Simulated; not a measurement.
# Molecular dynamics of Tc₈O₂₄F₇, charge +1

Input file:

```yaml
crystal:
  lattice:
    - [-6.017554, -5.262659, 0.0]
    - [6.017554, -5.262659, 0.0]
    - [-0.53939, 0.0, 9.502561]
  atoms:
    - { symbol: Tc, position: [0.873328, 0.543402, 0.862317] }
    - { symbol: Tc, position: [0.126672, 0.456598, 0.137683] }
    - { symbol: Tc, position: [0.706598, 0.376672, 0.362317] }
    - { symbol: Tc, position: [0.293402, 0.623328, 0.637683] }
    - { symbol: O, position: [0.773667, 0.561054, 0.449834] }
    - { symbol: O, position: [0.160653, 0.619559, 0.788164] }
    - { symbol: O, position: [0.839347, 0.380441, 0.211836] }
    - { symbol: O, position: [0.013088, 0.901914, 0.305775] }
    - { symbol: O, position: [0.688946, 0.476333, 0.949834] }
    - { symbol: O, position: [0.869559, 0.410653, 0.711836] }
    - { symbol: O, position: [0.226333, 0.438946, 0.550166] }
    - { symbol: O, position: [0.986912, 0.098086, 0.694225] }
    - { symbol: O, position: [0.311054, 0.523667, 0.050166] }
    - { symbol: O, position: [0.848086, 0.736912, 0.805775] }
    - { symbol: O, position: [0.130441, 0.589347, 0.288164] }
    - { symbol: O, position: [0.151914, 0.263088, 0.194225] }
    - { symbol: F, position: [0.108569, 0.758003, 0.542097] }
    - { symbol: F, position: [0.891431, 0.241997, 0.457903] }
    - { symbol: F, position: [0.008003, 0.358569, 0.957903] }
    - { symbol: F, position: [0.991997, 0.641431, 0.042097] }
    - { symbol: Tc, position: [0.373328, 0.043402, 0.862317] }
    - { symbol: Tc, position: [0.626672, 0.956598, 0.137683] }
    - { symbol: Tc, position: [0.206598, 0.876672, 0.362317] }
    - { symbol: Tc, position: [0.793402, 0.123328, 0.637683] }
    - { symbol: O, position: [0.273667, 0.061054, 0.449834] }
    - { symbol: O, position: [0.660653, 0.119559, 0.788164] }
    - { symbol: O, position: [0.339347, 0.880441, 0.211836] }
    - { symbol: O, position: [0.513088, 0.401914, 0.305775] }
    - { symbol: O, position: [0.188946, 0.976333, 0.949834] }
    - { symbol: O, position: [0.369559, 0.910653, 0.711836] }
    - { symbol: O, position: [0.726333, 0.938946, 0.550166] }
    - { symbol: O, position: [0.486912, 0.598086, 0.694225] }
    - { symbol: O, position: [0.811054, 0.023667, 0.050166] }
    - { symbol: O, position: [0.348086, 0.236912, 0.805775] }
    - { symbol: O, position: [0.630441, 0.089347, 0.288164] }
    - { symbol: O, position: [0.651914, 0.763088, 0.194225] }
    - { symbol: F, position: [0.608569, 0.258003, 0.542097] }
    - { symbol: F, position: [0.391431, 0.741997, 0.457903] }
    - { symbol: F, position: [0.491997, 0.141431, 0.042097] }
total_charge: 1
basis:
  ecutwfc: 600.0
kpoints:
  mp_grid: { grid: [2, 2, 1] }
hamiltonian:
  xc: pbe
scf:
  occupations: { method: fermi_dirac, width: 0.05 }
  lower_state_search: "off"
md:
  timestep: 1
  n_steps: 100
  ensemble: nvt_langevin
  temperature: 700.0
  initial_velocities: maxwell_boltzmann
  seed: 203474
  friction: 0.02
```

Run as:

```bash
$ dft run input.yaml --threads 4 --pin off --max-ram 10240MiB --backend cpu --events-out ev --progress --plain --runs-dir out
```

It starts from an unrelaxed structure (largest force component 3.05 eV/Å).

Output, in part (step lines):

```
md step     0: t =     0.00 fs  T =   682.1 K  F+E_penalty+E_count = -62442.79364592 eV  E_kin = 3.438316 eV  (20 SCF iters)
md step     1: t =     1.00 fs  T =   698.2 K  F+E_penalty+E_count = -62442.80262435 eV  E_kin = 3.519641 eV  (11 SCF iters)
md step     2: t =     2.00 fs  T =   756.0 K  F+E_penalty+E_count = -62442.77456116 eV  E_kin = 3.811205 eV  (11 SCF iters)
md step     3: t =     3.00 fs  T =   737.1 K  F+E_penalty+E_count = -62442.71092474 eV  E_kin = 3.715677 eV  (13 SCF iters)
md step     4: t =     4.00 fs  T =   743.5 K  F+E_penalty+E_count = -62442.62357733 eV  E_kin = 3.748152 eV  (12 SCF iters)
md step     5: t =     5.00 fs  T =   745.7 K  F+E_penalty+E_count = -62442.52509711 eV  E_kin = 3.758971 eV  (9 SCF iters)
md step     6: t =     6.00 fs  T =   727.5 K  F+E_penalty+E_count = -62442.41920228 eV  E_kin = 3.667187 eV  (9 SCF iters)
md step     7: t =     7.00 fs  T =   730.2 K  F+E_penalty+E_count = -62442.32520270 eV  E_kin = 3.680909 eV  (10 SCF iters)
[... lines left out ...]
```

The steps, from the saved trajectory:

```tsv
time (fs)	T (K)	potential energy less start (eV)
0	682	0.000
3	737	0.083
6	727	0.374
9	667	0.563
12	677	0.678
15	647	0.870
18	593	1.147
21	530	1.481
24	496	1.753
27	528	1.892
30	604	1.732
33	670	1.491
36	675	1.227
39	752	0.974
42	720	0.782
45	694	0.714
48	738	0.767
51	716	0.859
54	675	1.034
57	548	1.282
60	510	1.625
63	485	1.836
66	470	1.771
69	484	1.614
72	500	1.474
75	510	1.375
78	533	1.372
81	576	1.386
84	563	1.378
87	549	1.288
90	585	1.174
93	551	1.236
96	539	1.321
99	533	1.368
```

All steps were run. The mean temperature of the second half is 21 % below the set value. A run of 0.1 ps of so small a system gives no equilibrium averages. Limits of this set-up: coarse k mesh, no spin, though dangling bonds at a vacancy may carry it, a small cell, in which the defect meets its images, a typed lattice constant that wasn't relaxed here, charged cell in a uniform background, uncorrected.

Mean squared displacements from the first frame to the last, about the centre of mass: Tc 0.04 Å², O 0.12 Å², F 0.14 Å².

Last frame:

```xyz
39
Lattice="-6.0176 -5.2627 0.0000 6.0176 -5.2627 0.0000 -0.5394 0.0000 9.5026" Properties=species:S:1:pos:R:3
Tc -2.627 -7.470 8.128
Tc 1.774 -3.051 1.343
Tc -2.171 -5.849 3.571
Tc 1.802 -4.719 6.020
O -1.657 -7.181 4.492
O 2.262 -4.115 7.590
O -2.947 -6.306 2.108
O 4.965 -4.643 2.495
O -2.209 -6.243 9.219
O -3.229 -6.673 6.743
O 1.414 -3.403 5.125
O -5.636 -5.688 6.573
O 1.051 -4.342 0.557
O -1.228 -8.235 7.642
O 2.370 -3.654 2.883
O 0.728 -1.803 1.713
F 3.904 -4.356 4.892
F -4.077 -5.956 4.459
F 1.470 -2.045 8.969
F -2.486 -8.737 0.420
Tc -2.214 -1.993 8.148
Tc 1.849 -8.381 1.454
Tc 3.889 -5.605 3.368
Tc -4.349 -4.693 6.003
O -1.167 -1.490 4.153
O -3.498 -4.051 7.354
O 2.915 -6.445 2.144
O -1.018 -4.758 2.925
O 4.463 -5.912 8.929
O 2.785 -6.626 6.902
O 1.025 -8.619 5.254
O 0.338 -5.624 6.329
O -4.313 -4.416 0.523
O -0.888 -2.780 7.418
O -4.058 -3.778 3.075
O 0.350 -7.647 1.581
F -2.461 -4.441 5.143
F 2.128 -6.016 4.539
F -2.464 -2.729 0.167
```

Time of the run: 20 min on 4 threads of Intel(R) Xeon(R) Platinum 8259CL CPU @ 2.50GHz (Skylake/Cascade Lake) (shared host), peak memory 3.9 GiB.
